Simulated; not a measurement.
# MgBr2: trial inputs, part 2 of 2

Aim: change settings of a sound input for MgBr2 at random, sound and unsound, see how each run ends, and step back from each failure until it runs.

DFT PBE, scalar-relativistic, plane waves, PAW for the reference; the trials change it, as their inputs show. The steps go on from the part before.

These settings were drawn at random to show what each does; none of the numbers is a converged property of the crystal.

The input of step 2, to which the differences refer:

```yaml
crystal:
  lattice:
    - [3.8574693346, 0.0, 0.0]
    - [-1.9287346673, 3.340666438, 0.0]
    - [0.0, 0.0, 6.40192218]
  atoms:
    - { symbol: Mg, position: [0.0, 0.0, 0.0] }
    - { symbol: Br, position: [0.33333333, 0.66666667, 0.23347631] }
    - { symbol: Br, position: [0.66666667, 0.33333333, 0.76652369] }
basis:
  ecutwfc: 420
kpoints:
  mp_grid: { grid: [6, 6, 2] }
hamiltonian:
  xc: pbe
scf:
  occupations: { method: gaussian, width: 0.1 }
output:
  forces: true
  stress: true
  eigenvalues: true
```

**11. Trial 7**

File input.yaml:

```yaml
crystal:
  lattice:
    - [3.8574693346, 0.0, 0.0]
    - [-1.9287346673, 3.340666438, 0.0]
    - [0.0, 0.0, 6.40192218]
  atoms:
    - { symbol: Mg, position: [0.0, 0.0, 0.0] }
    - { symbol: Br, position: [0.3333333333, 0.6666666667, 0.23347631] }
    - { symbol: Br, position: [0.6666666667, 0.3333333333, 0.76652369] }
basis:
  ecutwfc: 420
kpoints:
  mp_grid: { grid: [6, 6, 2] }
hamiltonian:
  xc: pbesol
scf:
  occupations: { method: gaussian, width: 0.1 }
output:
  forces: true
  stress: true
  eigenvalues: true
```

The run is started by

```bash
$ dft run input.yaml --threads 1 --pin off --max-ram 1331MiB --backend cpu --events-out ev --progress --plain --runs-dir out
```

The log of the run (excerpt; [...] marks lines left out):

```text
Warning: RAYON_NUM_THREADS=1 ignored (pool sized by the plan → 1); use --threads N
[...]
Pseudopotentials: kind: paw
Pseudopotential: Mg, paw, valence charge 10, recommended cutoff 420 eV (normal), Mg.paw
Pseudopotential: Br, paw, valence charge 7, recommended cutoff 420 eV (normal), Br.paw
Functional definition: PBEsol
[...]
Crystal: 3 atoms, lattice volume = 82.498 Å³
Basis set: ecut = 420 eV, 1629 PW (Γ), exchange–correlation on 54×54×90 points (8 copies of the dense FFT grid, shifted against one another)
Bands: 16, of which v1, the nominal top of the filled ones, is band 12 counted from 1 (11 counted from 0)
Symmetry: 12 space group operations
Space group: P-3m1 (ITA 164), of the structure as read, at distance tolerance 4.4e-5 Å
k-points: 14 of 72
[...]
SCF iter   1: F=—  HF=-7389.514881 eV  |F-HF|=—  |Δ(HF+E_count)|=         —  Δρ=1.90e-3  dr2=3.25e-3  ethr=1.77e-3  ⟨swp⟩=7.3  Hψ=1286  notcnv=0
[...]
SCF iter   6: F=-7389.513792 eV  HF=-7389.513792 eV  |F-HF|=4.86e-8  |Δ(HF+E_count)|=   6.66e-7  Δρ=6.85e-6  dr2=4.84e-8  ethr=4.17e-10  ⟨swp⟩=4.6  Hψ=1101  notcnv=0
[...]
SCF converged after 6 iterations
Free energy (F): -7389.513792 eV
[...]
E sigma→0 (E₀):  -7389.513792 eV
Fermi energy:    4.376291 eV
[...]
--- Forces (eV/Å), atoms counted from 1 ---
  atom   1  Mg    -0.00000000     0.00000000     0.00000000
  atom   2  Br     0.00000000     0.00000000    -0.04789519
  atom   3  Br     0.00000000    -0.00000000     0.04789519
[...]
--- Stress (GPa, compression-positive) ---
       -0.731660       0.000000       0.000000
        0.000000      -0.731660       0.000000
        0.000000       0.000000      -0.085032
  P = ⅓ Tr σ = -0.5161 GPa (-5.161 kbar)
--- Band table (eV; the first three rows and the last of 14) ---
  k-point 0: bands = ["-71.6543", "-38.5982", "-38.5936", "-38.5936", "-11.5139", "-10.8751", "-1.0235", "1.7335", "1.7335", "2.1310", "2.1310", "2.2724", "6.4802", "8.0589", "11.0128", "11.0128"]
[...]
```

Wall time 2.5 s (1 thread of an x86-64 CPU, shared host); peak memory 0.32 GiB.

The run converges in 6 SCF iterations on 14 irreducible k-points: pressure -0.52 GPa, largest force 0.048 eV/Å, gap between the k-points 4.21 eV.

**12. Trial 8**

File input.yaml:

```yaml
crystal:
  lattice:
    - [3.8574693346, 0.0, 0.0]
    - [-1.9287346673, 3.340666438, 0.0]
    - [0.0, 0.0, 6.40192218]
  atoms:
    - { symbol: Mg, position: [0.0, 0.0, 0.0] }
    - { symbol: Br, position: [0.3333333333, 0.6666666667, 0.23347631] }
    - { symbol: Br, position: [0.6666666667, 0.3333333333, 0.76652369] }
basis:
  ecutwfc: 420
kpoints:
  mp_grid: { grid: [3, 3, 1], shift: [0.5, 0.5, 0] }
hamiltonian:
  xc: pbe
scf:
  occupations: { method: gaussian, width: 0.1 }
  max_iter: 80
  convergence: { dr2_threshold: "1e-8 eV" }
output:
  forces: true
  stress: true
  eigenvalues: true
```

The run is started by

```bash
$ dft run input.yaml --threads 1 --pin off --max-ram 1331MiB --backend cpu --events-out ev --progress --plain --runs-dir out
```

The log of the run:

```text
Warning: crystal.symmetry: narrowed to the stabiliser of the k-point mesh — unitary ops 12 → 4; excluded 8 operations that carry a point of the 3×3×1 mesh (shift [0.5, 0.5, 0]) off the mesh (the run samples exactly the mesh kpoints.mp_grid names, as under crystal.symmetry.detect: false, and its converged state has the mesh's symmetry, not the crystal's; ε∞, the Born charges and the force constants of a linear response (`dielectric:` by the response, `phonons.method: dfpt`) are averaged over those of the crystal's operations that the state keeps within a tolerance, where `mesh_tensors`, `unaveraged_element` or `gamma_mean_max_change_ev_ang2` stands beside them; a row that `dielectric.field_direction` solves alone is averaged likewise, with nothing beside; a Γ-centred mesh of equal divisions is mapped onto itself by every operation and keeps the whole group, as does a half-shifted one under kpoints.further_shifts: images)
Warning: output.stress: scf.convergence.dr2_threshold = 1e-8 eV is looser than the 3e-10 eV advised for a printed stress (1e-10 eV for each atom of the cell: 3). What an SCF threshold leaves in a stress goes as its square root, and in the free energy as the threshold itself, and one threshold admits the most on a small cell: of the crystals measured, under no hybrid functional and no lock of the moments, on runs that ended without the residual-converged pass, on stresses that held no estimate of that error, the worst erred by over 100 MPa in a component at 1e-7 eV an atom and by under 5 at 1e-10. Set scf.convergence.dr2_threshold to 3e-10 eV or tighter. The threshold is an SCF's pass mark: one that does not reach it within its budget of iterations ends unconverged, or closes short of it on a stop that the run arms, and scf.convergence.dr2_threshold's page says what that costs each kind of run
Warning: RAYON_NUM_THREADS=1 ignored (pool sized by the plan → 1); use --threads N
Engine: dft, x86_64-unknown-linux-gnu
Pseudopotentials: kind: paw
Pseudopotential: Mg, paw, valence charge 10, recommended cutoff 420 eV (normal), Mg.paw
Pseudopotential: Br, paw, valence charge 7, recommended cutoff 420 eV (normal), Br.paw
Functional definition: PBE
  parameter kappa = 0.804
  parameter beta = 0.06672455060314922
  exchange = pbe_x(kappa = kappa, mu = beta*pi^2/3)
  correlation = pbe_c(beta = beta)
Crystal: 3 atoms, lattice volume = 82.498 Å³
Basis set: ecut = 420 eV, 1629 PW (Γ), exchange–correlation on 54×54×90 points (8 copies of the dense FFT grid, shifted against one another)
Bands: 16, of which v1, the nominal top of the filled ones, is band 12 counted from 1 (11 counted from 0)
Symmetry: 4 space group operations
k-points: 4 of 9
Non-local potential: Mg, projectors of the file, l = 0: 3, l = 1: 2, l = 2: 1
Non-local potential: Br, projectors of the file, l = 0: 2, l = 1: 2, l = 2: 2
PAW form: soft (Blöchl's): semilocal exchange-correlation on the pseudo side does not see the compensation charge
PAW one-centre angular grid: Mg, 110 points (default); XC on 64 Gauss nodes
PAW one-centre angular grid: Br, 110 points (default); XC on 64 Gauss nodes
Initial density: superposition of atomic densities (neutral atoms: chi_scale 0, normalization atom), corrected by the library's trained network
Initial wavefunctions: pseudopotential atomic-orbital guess
Functional: x = pbe(κ = 0.804, μ = 0.2195149727645171), c = pbe(β = 0.06672455060314922)
SCF iter   1: F=—  HF=-7494.744957 eV  |F-HF|=—  |Δ(HF+E_count)|=         —  Δρ=1.39e-3  dr2=1.84e-3  ethr=1.77e-3  ⟨swp⟩=7.5  Hψ=387  notcnv=0
preconditioner: auto → Resta (q_TF=auto, 2.221 Å⁻¹)  ε∞=2.9  [insulator: Δε(μ)=5.423 eV  Ē_g=11.886 eV  σ=0.100 eV  W_gap=1.00  n_scr=22 (ndim 8)  ℏωp=16.4 eV  f_vac=0.058  D(μ)=0.00/eV (n_scr^D=0)  ε∞_Penn≈2.9]
SCF iter   2: F=—  HF=-7494.744446 eV  |F-HF|=—  |Δ(HF+E_count)|=   5.11e-4  Δρ=7.21e-4  dr2=4.97e-4  ethr=7.65e-6  ⟨swp⟩=2.5  Hψ=149  notcnv=0
SCF iter   3: F=—  HF=-7494.744459 eV  |F-HF|=—  |Δ(HF+E_count)|=   1.28e-5  Δρ=1.77e-4  dr2=2.05e-5  ethr=2.07e-6  ⟨swp⟩=2.0  Hψ=94  notcnv=0
SCF iter   4: F=—  HF=-7494.744471 eV  |F-HF|=—  |Δ(HF+E_count)|=   1.25e-5  Δρ=6.11e-5  dr2=3.28e-6  ethr=8.53e-8  ⟨swp⟩=2.2  Hψ=110  notcnv=0
SCF iter   5: F=—  HF=-7494.744465 eV  |F-HF|=—  |Δ(HF+E_count)|=   6.75e-6  Δρ=1.39e-5  dr2=1.45e-7  ethr=1.37e-8  ⟨swp⟩=2.0  Hψ=87  notcnv=0
SCF iter   6: F=-7494.744465 eV  HF=-7494.744465 eV  |F-HF|=8.62e-9  |Δ(HF+E_count)|=   9.48e-8  Δρ=4.28e-6  dr2=8.07e-9  ethr=4.17e-11  ⟨swp⟩=5.2  Hψ=384  notcnv=0
SCF 1 converged in 6 iterations: F = -7494.744465 eV  dr2 = 8.07e-9
SCF converged after 6 iterations
Free energy (F): -7494.744465 eV
Harris-Foulkes:  -7494.744465 eV  (|F-HF|=8.62e-9)
Internal energy: -7494.744465 eV  (E = F + TS)
E sigma→0 (E₀):  -7494.744465 eV
Fermi energy:    4.986857 eV
--- Per-component energies (eV) ---
  E_band       = -410.184961
  E_kinetic    = 343.613900
  E_local      = -2445.611345  (includes V_loc(G=0)·N_el)
  E_nonlocal   = 236.023655
  E_hartree    = 876.773135
  E_xc         = -558.692412
  E_vxc        = -245.462663  (∫ρ·V_xc dr)
  E_paw        = -4786.228684  (= ΣΔE_a)
  E_vpaw       = -52.293297  (= ΣTr[D̂ρ^β])
  E_aug_tail   = -0.000006  (compensation charges beyond the density's cutoff)
  E_ewald      = -1160.622707
  E_smearing   = -0.000000  (= −TS)
  E_closure    = -0.000000  (closes the sum)
  Σ components = -7494.744465   (vs F -7494.744465, Δ=0.00e0)
--- Forces (eV/Å), atoms counted from 1 ---
  atom   1  Mg    -0.00000000     0.00000000     0.00000000
  atom   2  Br    -0.00350085     0.00202122     0.09659719
  atom   3  Br     0.00350085    -0.00202122    -0.09659719
  max |Σ_I F_I| component: 0.00e0 eV/Å
--- Stress (GPa, compression-positive) ---
        0.306503       0.590401      -0.058227
        0.590401       0.988239       0.033618
       -0.058227       0.033618       0.258297
  P = ⅓ Tr σ = 0.5177 GPa (5.177 kbar)
--- Band table (eV) ---
  k-point 0: bands = ["-71.9964", "-38.7533", "-38.7491", "-38.7484", "-11.1010", "-10.6736", "-0.5534", "0.3114", "0.4553", "1.3763", "1.6844", "2.0999", "8.6688", "9.5744", "10.3838", "10.9667"]
  k-point 1: bands = ["-71.9964", "-38.7535", "-38.7501", "-38.7484", "-10.8387", "-10.6375", "-0.8437", "-0.1861", "0.4809", "0.8798", "1.3801", "1.7219", "8.3233", "9.9655", "10.0601", "11.2594"]
  k-point 2: bands = ["-71.9965", "-38.7535", "-38.7492", "-38.7470", "-11.3086", "-10.7462", "-0.7364", "0.9454", "1.4293", "1.5515", "2.1246", "2.2748", "7.6990", "9.1267", "10.1901", "11.4840"]
  k-point 3: bands = ["-71.9964", "-38.7539", "-38.7505", "-38.7475", "-10.8250", "-10.6495", "-1.0767", "-0.3749", "0.7701", "1.0136", "1.6032", "1.8410", "7.7368", "9.0608", "9.5459", "11.5028"]
```

It took 1.4 s on 1 thread of an x86-64 CPU, shared host; peak memory 0.3 GiB.

The run converges in 6 SCF iterations on 4 irreducible k-points: energy 25.9 meV per atom below the reference, pressure 0.52 GPa, largest force 0.097 eV/Å, gap between the k-points 5.42 eV. It warns that the mesh lowers the symmetry; that the typed SCF threshold is loose for the stress.

**13. The trials side by side**

The summary covers parts 1 to 2.

```
trial                                                                                                                                    keys drawn  first outcome    set back  last run, energy against the reference (per atom)  its CPU time
    1                                                                                                    the functional, the grid and accuracy keys      converged        none                                                n/a         2.5 s
    2                                                                                    the structure, the SCF limits, the outputs asked, the task        refused    the task                                           0.30 meV           3 s
    3                                                                                                                   the occupations, the solver        refused  the solver                                           0.00 meV         2.4 s
    4                                                                   the SCF limits, the occupations, the potentials, the grid and accuracy keys      converged        none                                                n/a          11 s
    5  the structure, the charge, the dispersion correction, the wavefunction cutoff, the SCF limits, the mixing, the spin settings, the functional        refused        none                                                n/a   under 0.1 s
    6                                                                the band count, the outputs asked, the potentials, the search for lower states      converged        none                                                n/a         6.7 s
    7                                                                                                                                the functional      converged        none                                                n/a         2.4 s
    8                                                                                                                  the SCF limits, the k-points      converged        none                                          -25.9 meV         1.4 s
```

Of the 8 drawn inputs in this table 5 converged at once. Energies (at zero smearing) are compared only where functional, U, dispersion, potentials, charge, fields and number of atoms are the reference's. The inputs are trials, many of them unsound on purpose. Their numbers show the effect of the settings and aren't properties of the material.
